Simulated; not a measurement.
# C3S7O: a relaxation, part 2 of 2

The task: find the equilibrium cell of C3S7O.

DFT PBEsol, scalar-relativistic, plane waves, PAW. Earlier steps stand in the parts before.

### Step 4. Relaxing cell and atoms

input.yaml reads:

```yaml
crystal:
  lattice:
    - [4.3975710388, -0.0964956701, 0.0024375577]
    - [0.0274892722, 9.0444440678, -0.0550446395]
    - [1.6485621897, 2.5290202059, 11.5494283368]
  atoms:
    - { symbol: C, position: [0.678516958, 0.3520517392, 0.2101404057] }
    - { symbol: C, position: [0.321483042, 0.6479482608, 0.7898595943] }
    - { symbol: C, position: [0.6338732002, 0.2806571411, 0.3242220629] }
    - { symbol: C, position: [0.3661267998, 0.7193428589, 0.6757779371] }
    - { symbol: C, position: [0.3328847264, 0.5316445735, 0.3162824761] }
    - { symbol: C, position: [0.6671152736, 0.4683554265, 0.6837175239] }
    - { symbol: S, position: [0.8093525207, 0.1163257869, 0.3856110692] }
    - { symbol: S, position: [0.1906474793, 0.8836742131, 0.6143889308] }
    - { symbol: S, position: [0.5837474081, 0.9428925201, 0.3374139006] }
    - { symbol: S, position: [0.4162525919, 0.0571074799, 0.6625860994] }
    - { symbol: S, position: [0.8326334068, 0.9286117003, 0.1806344484] }
    - { symbol: S, position: [0.1673665932, 0.0713882997, 0.8193655516] }
    - { symbol: S, position: [0.6890510007, 0.1103084503, 0.0680191084] }
    - { symbol: S, position: [0.3109489993, 0.8896915497, 0.9319808916] }
    - { symbol: S, position: [0.917867526, 0.296083966, 0.097980367] }
    - { symbol: S, position: [0.082132474, 0.703916034, 0.902019633] }
    - { symbol: S, position: [0.5032578022, 0.5222298679, 0.1736508706] }
    - { symbol: S, position: [0.4967421978, 0.4777701321, 0.8263491294] }
    - { symbol: S, position: [0.4053855175, 0.3677606174, 0.4193106195] }
    - { symbol: S, position: [0.5946144825, 0.6322393826, 0.5806893805] }
    - { symbol: O, position: [0.1808775236, 0.6340572556, 0.339760124] }
    - { symbol: O, position: [0.8191224764, 0.3659427444, 0.660239876] }
basis:
  ecutwfc: 420
kpoints:
  mp_grid: { grid: [6, 4, 4] }
hamiltonian:
  xc: pbesol
scf:
  occupations: { method: gaussian, width: 0.02 }
output:
  forces: true
  stress: true
  eigenvalues: true
relax:
  adjacent_minimum: "off"
  f_tol: 0.005
  max_steps: 80
  cell: { stress_tol: 0.05 }
```

Launch:

```bash
$ dft run input.yaml --threads 4 --pin off --max-ram 9216MiB --backend cpu --events-out ev --progress --plain --runs-dir out
```

What it wrote:

```text
Warning: RAYON_NUM_THREADS=4 ignored (pool sized by the plan → 4); use --threads N
Engine: dft, aarch64-unknown-linux-gnu
Pseudopotentials: kind: paw
Pseudopotential: C, paw, valence charge 4, recommended cutoff 420 eV (normal), C.paw
Pseudopotential: S, paw, valence charge 6, recommended cutoff 420 eV (normal), S.paw
Pseudopotential: O, paw, valence charge 6, recommended cutoff 420 eV (normal), O.paw
Functional definition: PBEsol
  exchange = pbesol_x
  correlation = pbesol_c
Crystal: 22 atoms, lattice volume = 459.978 Å³
Basis set: ecut = 420 eV, 9003 PW (Γ), exchange–correlation on 60×128×160 points (8 copies of the dense FFT grid, shifted against one another)
Bands: 82, of which v1, the nominal top of the filled ones, is band 60 counted from 1 (59 counted from 0)
Symmetry: 2 space group operations
Space group: P-1 (ITA 2), of the structure as read, at distance tolerance 7.7e-5 Å
k-points: 52 of 96
Non-local potential: C, projectors of the file, l = 0: 2, l = 1: 2, l = 2: 1
Non-local potential: S, projectors of the file, l = 0: 2, l = 1: 2, l = 2: 2
Non-local potential: O, projectors of the file, l = 0: 2, l = 1: 2, l = 2: 1
PAW form: soft (Blöchl's): semilocal exchange-correlation on the pseudo side does not see the compensation charge
PAW frozen core: C, regenerated for the run's functional, and the local potential with it (the file was generated under x = pbe(κ = 0.804, μ = 0.2195149727645171), c = pbe(β = 0.06672455060314922))
PAW frozen core: S, regenerated for the run's functional, and the local potential with it (the file was generated under x = pbe(κ = 0.804, μ = 0.2195149727645171), c = pbe(β = 0.06672455060314922))
PAW frozen core: O, regenerated for the run's functional, and the local potential with it (the file was generated under x = pbe(κ = 0.804, μ = 0.2195149727645171), c = pbe(β = 0.06672455060314922))
PAW one-centre angular grid: C, 110 points (default); XC on 64 Gauss nodes
PAW one-centre angular grid: S, 110 points (default); XC on 64 Gauss nodes
PAW one-centre angular grid: O, 110 points (default); XC on 64 Gauss nodes
Initial density: superposition of atomic densities (neutral atoms: chi_scale 0, normalization atom), corrected by the library's trained network
Initial wavefunctions: pseudopotential atomic-orbital guess
Functional: x = pbesol(κ = 0.804, μ = 0.12345679012345678), c = pbesol(β = 0.046)
SCF iter   1: F=—  HF=-14984.837276 eV  |F-HF|=—  |Δ(HF+E_count)|=         —  Δρ=5.82e-3  dr2=1.80e-1  ethr=1.77e-3  ⟨swp⟩=6.1  Hψ=19298  notcnv=0  defer=180
preconditioner: auto → Resta (q_TF=auto, 2.181 Å⁻¹)  ε∞=4.0  [insulator: Δε(μ)=1.810 eV  Ē_g=10.723 eV  σ=0.020 eV  W_gap=1.00  n_scr=88 (ndim 8)  ℏωp=18.6 eV  f_vac=0.065  D(μ)=0.00/eV (n_scr^D=0)  ε∞_Penn≈4.0]
SCF iter   2: F=—  HF=-14984.797567 eV  |F-HF|=—  |Δ(HF+E_count)|=   3.97e-2  Δρ=2.79e-3  dr2=3.52e-2  ethr=1.50e-4  ⟨swp⟩=2.5  Hψ=7375  notcnv=0  defer=845
SCF iter   3: F=—  HF=-14984.795602 eV  |F-HF|=—  |Δ(HF+E_count)|=   1.97e-3  Δρ=1.29e-3  dr2=8.50e-3  ethr=2.93e-5  ⟨swp⟩=2.2  Hψ=6839  notcnv=0  defer=851
SCF iter   4: F=—  HF=-14984.795018 eV  |F-HF|=—  |Δ(HF+E_count)|=   5.84e-4  Δρ=5.27e-4  dr2=1.28e-3  ethr=7.08e-6  ⟨swp⟩=2.0  Hψ=6806  notcnv=0  defer=851
SCF iter   5: F=—  HF=-14984.795141 eV  |F-HF|=—  |Δ(HF+E_count)|=   1.23e-4  Δρ=1.82e-4  dr2=1.62e-4  ethr=1.07e-6  ⟨swp⟩=2.0  Hψ=6524  notcnv=0  defer=851
SCF iter   6: F=—  HF=-14984.795301 eV  |F-HF|=—  |Δ(HF+E_count)|=   1.60e-4  Δρ=5.18e-5  dr2=1.74e-5  ethr=1.35e-7  ⟨swp⟩=2.0  Hψ=5388  notcnv=0  defer=851
SCF iter   7: F=—  HF=-14984.795375 eV  |F-HF|=—  |Δ(HF+E_count)|=   7.42e-5  Δρ=2.17e-5  dr2=3.13e-6  ethr=1.45e-8  ⟨swp⟩=2.0  Hψ=6760  notcnv=0  defer=851
SCF iter   8: F=—  HF=-14984.795377 eV  |F-HF|=—  |Δ(HF+E_count)|=   2.65e-6  Δρ=1.03e-5  dr2=8.76e-7  ethr=2.60e-9  ⟨swp⟩=2.0  Hψ=6429  notcnv=0  defer=851
SCF iter   9: F=-14984.795378 eV  HF=-14984.795378 eV  |F-HF|=5.12e-8  |Δ(HF+E_count)|=   3.56e-7  Δρ=2.83e-6  dr2=7.13e-8  ethr=8.33e-11  ⟨swp⟩=10.9  Hψ=25132  notcnv=0
SCF 1 converged in 9 iterations: F = -14984.795378 eV  dr2 = 7.13e-8
relax step   1: F+E_penalty+E_count = -14984.79537789 eV  Δ(F+E_penalty+E_count) = +0.000e0 eV  max|allowed force component| = 2.101e-2 eV/Å  Δτ_max = 0.0000 Å  P = -0.097 GPa  Ω = 459.978 Å³  (9 SCF iters, dr2 threshold 1.00e-7 eV, accepted)
[... from here on, the SCF cycles and remarks between the steps are left out ...]
relax step   2: F+E_penalty+E_count = -14984.80261844 eV  Δ(F+E_penalty+E_count) = -7.241e-3 eV  max|allowed force component| = 3.377e-2 eV/Å  Δτ_max = 0.0160 Å  P = -0.023 GPa  Ω = 454.700 Å³  energy of the carried Pulay correction = +4.376e-3 eV  (8 SCF iters, dr2 threshold 5.53e-8 eV, accepted)
relax step   3: F+E_penalty+E_count = -14984.80790781 eV  Δ(F+E_penalty+E_count) = -5.289e-3 eV  max|allowed force component| = 1.242e-1 eV/Å  Δτ_max = 0.0248 Å  P = +0.090 GPa  Ω = 448.034 Å³  energy of the carried Pulay correction = +9.977e-3 eV  (8 SCF iters, dr2 threshold 7.13e-8 eV, rejected (line search))
relax step   4: F+E_penalty+E_count = -14984.80621116 eV  Δ(F+E_penalty+E_count) = -3.593e-3 eV  max|allowed force component| = 2.118e-2 eV/Å  Δτ_max = 0.0099 Å  P = +0.009 GPa  Ω = 452.223 Å³  energy of the carried Pulay correction = +6.448e-3 eV  (10 SCF iters, accepted)
relax step   5: F+E_penalty+E_count = -14984.80578207 eV  Δ(F+E_penalty+E_count) = +4.291e-4 eV  max|allowed force component| = 2.428e-2 eV/Å  Δτ_max = 0.0181 Å  P = +0.005 GPa  Ω = 452.711 Å³  energy of the carried Pulay correction = +6.039e-3 eV  (8 SCF iters, dr2 threshold 2.80e-8 eV, rejected (line search))
relax step   6: F+E_penalty+E_count = -14984.80691273 eV  Δ(F+E_penalty+E_count) = -7.016e-4 eV  max|allowed force component| = 2.045e-2 eV/Å  Δτ_max = 0.0069 Å  P = -0.005 GPa  Ω = 451.782 Å³  energy of the carried Pulay correction = +6.818e-3 eV  (10 SCF iters, accepted)
relax step   7: F+E_penalty+E_count = -14984.80713803 eV  Δ(F+E_penalty+E_count) = -2.253e-4 eV  max|allowed force component| = 2.854e-2 eV/Å  Δτ_max = 0.0148 Å  P = +0.011 GPa  Ω = 451.715 Å³  energy of the carried Pulay correction = +6.874e-3 eV  (8 SCF iters, dr2 threshold 2.61e-8 eV, accepted)
relax step   8: F+E_penalty+E_count = -14984.80796289 eV  Δ(F+E_penalty+E_count) = -8.249e-4 eV  max|allowed force component| = 4.240e-3 eV/Å  Δτ_max = 0.0111 Å  P = +0.006 GPa  Ω = 450.886 Å³  energy of the carried Pulay correction = +7.571e-3 eV  (8 SCF iters, dr2 threshold 5.09e-8 eV, accepted)
relax step   9: F+E_penalty+E_count = -14984.80097643 eV  Δ(F+E_penalty+E_count) = +6.986e-3 eV  max|allowed force component| = 4.465e-3 eV/Å  Δτ_max = 0.0000 Å  P = -0.019 GPa  Ω = 450.886 Å³  stress off target by 3.20e-2 GPa  SCF on the basis re-selected at this cell (its energy is not comparable with the rows above)  (6 SCF iters)
basis re-selected at this cell: Δ(F+E_penalty+E_count) = +6.986e-3 eV, ΔP = -0.024 GPa vs the last step (what re-selecting the basis moved, of the pressure what is left beyond the Pulay correction that the steps carried, after the strain that the cell walked since its last selection, with what the two solves' SCF thresholds leave and, on support functions, any second-order correction that the steps lacked; it is no measure of the basis error at this ecutwfc). This SCF's stress stands 3.20e-2 GPa from its target on what of the cell is left free (relax.cell.stress_tol is 5.00e-2 GPa) and its largest allowed force component is 4.46e-3 eV/Å (relax.f_tol is 5.00e-3 eV/Å): within both
SCF converged after 6 iterations
Free energy (F): -14984.800976 eV
Harris-Foulkes:  -14984.800976 eV  (|F-HF|=8.19e-11)
Internal energy: -14984.800976 eV  (E = F + TS)
E sigma→0 (E₀):  -14984.800976 eV
Fermi energy:    3.758525 eV
--- Per-component energies (eV) ---
  E_band       = -491.880010
  E_kinetic    = 2367.461014
  E_local      = -5122.540359  (includes V_loc(G=0)·N_el)
  E_nonlocal   = 667.679924
  E_hartree    = 1761.374320
  E_xc         = -1762.486769
  E_vxc        = -1745.215659  (∫ρ·V_xc dr)
  E_paw        = -9054.705945  (= ΣΔE_a)
  E_vpaw       = -182.018531  (= ΣTr[D̂ρ^β])
  E_aug_tail   = 0.004940  (compensation charges beyond the density's cutoff)
  E_ewald      = -3842.652572
  E_core_change = 1.064469  (= ΣΔE_core)
  E_smearing   = -0.000000  (= −TS)
  E_closure    = 0.000000  (closes the sum)
  Σ components = -14984.800976   (vs F -14984.800976, Δ=0.00e0)
--- Forces (eV/Å), atoms counted from 1 ---
  atom   1  C     -0.00174954     0.00074451    -0.00446491
  atom   2  C      0.00174954    -0.00074451     0.00446491
  atom   3  C      0.00102047    -0.00169479     0.00315318
  atom   4  C     -0.00102047     0.00169479    -0.00315318
  atom   5  C      0.00008646    -0.00354905    -0.00070886
  atom   6  C     -0.00008646     0.00354905     0.00070886
  atom   7  S     -0.00027864     0.00208264     0.00286171
  atom   8  S      0.00027864    -0.00208264    -0.00286171
  atom   9  S     -0.00241299     0.00130362     0.00142842
  atom  10  S      0.00241299    -0.00130362    -0.00142842
  atom  11  S      0.00110096    -0.00247599     0.00270547
  atom  12  S     -0.00110096     0.00247599    -0.00270547
  atom  13  S     -0.00185857     0.00314712    -0.00119819
  atom  14  S      0.00185857    -0.00314712     0.00119819
  atom  15  S      0.00046120     0.00236458    -0.00003538
  atom  16  S     -0.00046120    -0.00236458     0.00003538
  atom  17  S      0.00038132     0.00028707    -0.00016214
  atom  18  S     -0.00038132    -0.00028707     0.00016214
  atom  19  S      0.00263768    -0.00095145     0.00098962
  atom  20  S     -0.00263768     0.00095145    -0.00098962
  atom  21  O     -0.00047083     0.00241083    -0.00164226
  atom  22  O      0.00047083    -0.00241083     0.00164226
  max |Σ_I F_I| component: 0.00e0 eV/Å
--- Stress (GPa, compression-positive) ---
       -0.027033      -0.000572       0.007197
       -0.000572      -0.024192      -0.012385
        0.007197      -0.012385      -0.004494
  P = ⅓ Tr σ = -0.0186 GPa (-0.186 kbar)
--- Band table (eV; the first three rows and the last of 52) ---
  k-point 0: bands = ["-18.4803", "-18.4701", "-14.4716", "-14.4381", "-13.0288", "-12.9227", "-12.5858", "-12.4372", "-11.2573", "-11.2112", "-11.1279", "-11.0782", "-9.0256", "-8.9316", "-8.8252", "-8.6961", "-6.6148", "-6.4494", "-5.9135", "-5.7919", "-5.4377", "-5.2799", "-3.2878", "-3.2801", "-3.0823", "-2.8973", "-2.8068", "-2.6605", "-2.5077", "-2.4552", "-2.1143", "-1.9868", "-1.9737", "-1.8233", "-1.7969", "-1.4727", "-1.3087", "-1.0327", "-0.8845", "-0.6129", "-0.5893", "-0.3471", "-0.2676", "-0.1390", "0.6533", "0.7974", "0.8372", "1.0667", "1.0739", "1.4627", "1.5845", "1.7162", "1.8807", "1.9991", "2.1334", "2.2853", "2.3955", "2.4370", "2.4813", "2.5751", "4.6636", "5.0757", "5.9048", "5.9322", "6.1091", "6.1709", "6.4801", "6.5306", "6.5637", "6.8551", "6.9082", "6.9083", "7.1570", "7.3856", "7.4793", "7.6269", "7.8611", "8.0877", "8.4726", "8.8339", "8.8604", "8.9046"]
[... 3 lines left out ...]
--- Relaxed structure (8 steps of the walk, 6 accepted, 1 SCFs on fresh bases) ---
  F+E_penalty+E_count = -14984.80097643 eV   max|allowed force component| = 4.465e-3 eV/Å   (the final SCF, on the basis selected at the relaxed cell)
  cell:  # Å, volume = 450.8864 Å³
    - [4.332860794471818, -0.13248125290155083, -0.0025677637534581733]
    - [-0.04687095363024816, 9.043925919196205, -0.0626489100771454]
    - [1.5899783738621007, 2.5054241993215642, 11.489470725707754]
  atoms:
    - { symbol: C, position: [0.6868721686904351, 0.35211930860668955, 0.20946882277868012] }
    - { symbol: C, position: [0.3131278313095649, 0.6478806913933105, 0.7905311772213196] }
    - { symbol: C, position: [0.6407320112434599, 0.28094216504305863, 0.3240908109516282] }
    - { symbol: C, position: [0.3592679887565402, 0.7190578349569416, 0.6759091890483716] }
    - { symbol: C, position: [0.34054698719525306, 0.5311238501762214, 0.3153607000056097] }
    - { symbol: C, position: [0.6594530128047467, 0.46887614982377845, 0.6846392999943901] }
    - { symbol: S, position: [0.8151906792560527, 0.11681225548512351, 0.38580535101986646] }
    - { symbol: S, position: [0.18480932074394704, 0.8831877445148768, 0.6141946489801332] }
    - { symbol: S, position: [0.5814213024022263, 0.9421076089157517, 0.3379234690829847] }
    - { symbol: S, position: [0.4185786975977737, 0.05789239108424865, 0.6620765309170152] }
    - { symbol: S, position: [0.8308095947898237, 0.9279412185087573, 0.18038994079695347] }
    - { symbol: S, position: [0.16919040521017625, 0.07205878149124265, 0.8196100592030463] }
    - { symbol: S, position: [0.6871260560404413, 0.10883787161754778, 0.06741218482215425] }
    - { symbol: S, position: [0.3128739439595588, 0.8911621283824525, 0.9325878151778455] }
    - { symbol: S, position: [0.9253214644462867, 0.29552407025309424, 0.09688128909407488] }
    - { symbol: S, position: [0.07467853555371318, 0.7044759297469059, 0.9031187109059249] }
    - { symbol: S, position: [0.513732651333667, 0.5221924001711931, 0.17240231239996182] }
    - { symbol: S, position: [0.486267348666333, 0.4778075998288069, 0.8275976876000382] }
    - { symbol: S, position: [0.4121398898991476, 0.3681384040144113, 0.41929976681935016] }
    - { symbol: S, position: [0.5878601101008524, 0.6318615959855889, 0.5807002331806497] }
    - { symbol: O, position: [0.18701629641400705, 0.6327651374146832, 0.3385379363064669] }
    - { symbol: O, position: [0.8129837035859928, 0.3672348625853169, 0.6614620636935329] }
```

Wall time 7 min (4 threads of Arm Neoverse V1, shared host); peak memory 2.1 GiB.

Step by step:

```csv
step,energy from step 1 (eV/cell),largest force component (eV/Å),pressure (GPa),volume (Å³)
1,0.0000,0.0210,-0.10,459.98
2,-0.0072,0.0338,-0.02,454.70
3,-0.0125,0.1242,0.09,448.03
4,-0.0108,0.0212,0.01,452.22
5,-0.0104,0.0243,0.01,452.71
6,-0.0115,0.0204,-0.01,451.78
7,-0.0118,0.0285,0.01,451.72
8,-0.0126,0.0042,0.01,450.89
9,-0.0056,0.0045,-0.02,450.89
```

Step 1 is the start. Step 9 repeats the geometry before it on a plane-wave basis chosen anew for that cell, so its energy need not be comparable with the rows above. Steps 3, 5 were tried and not accepted. The walk judges its steps with a correction for the finite basis (Pulay term) that this column leaves out, so accepted steps can climb here and lower ones be refused.

|  | before | after | change |
| --- | --- | --- | --- |
| a (Å) | 4.399 | 4.335 | -1.4 % |
| b (Å) | 9.045 | 9.044 | 0.0 % |
| c (Å) | 11.937 | 11.866 | -0.6 % |
| α (°) | 78.09 | 78.25 | +0.2 % |
| β (°) | 82.30 | 82.71 | +0.5 % |
| γ (°) | 91.08 | 92.05 | +1.1 % |
| volume (Å³/atom) | 20.91 | 20.49 | -2.0 % |
| shortest distance (Å) | 1.210 | 1.210 | 0.0 % |
| space group (0.01 Å) | P-1 | P-1 | same |

The run keeps the 2 symmetry operations of the start, so it could not have lowered the symmetry.

### Step 5. Results

The summary covers parts 1 to 2. Changes of volume or cell count from the first structure of part 1.

```
                                                               quantity                                                                        value
                                                           relaxed cell  a = 4.335 Å, b = 9.044 Å, c = 11.866 Å, α = 101.75°, β = 97.29°, γ = 92.05°
                                                   space group (0.01 Å)                                                                  P-1 (No. 2)
                                                                 volume                                                                20.49 Å³/atom
formation energy (elements from runs with the same settings, not shown)                                                                +0.02 eV/atom
                                                        gap on the mesh                                                                      1.75 eV
```

What this shows: The cell shrank by 10.5 % in volume on relaxing. The shape changed too: the edges of the input's cell moved by -4.9, -1.2, -5.1 %.

These are semilocal Kohn-Sham gaps, which aren't the measured quantity. Such gaps usually fall short of the measured ones.
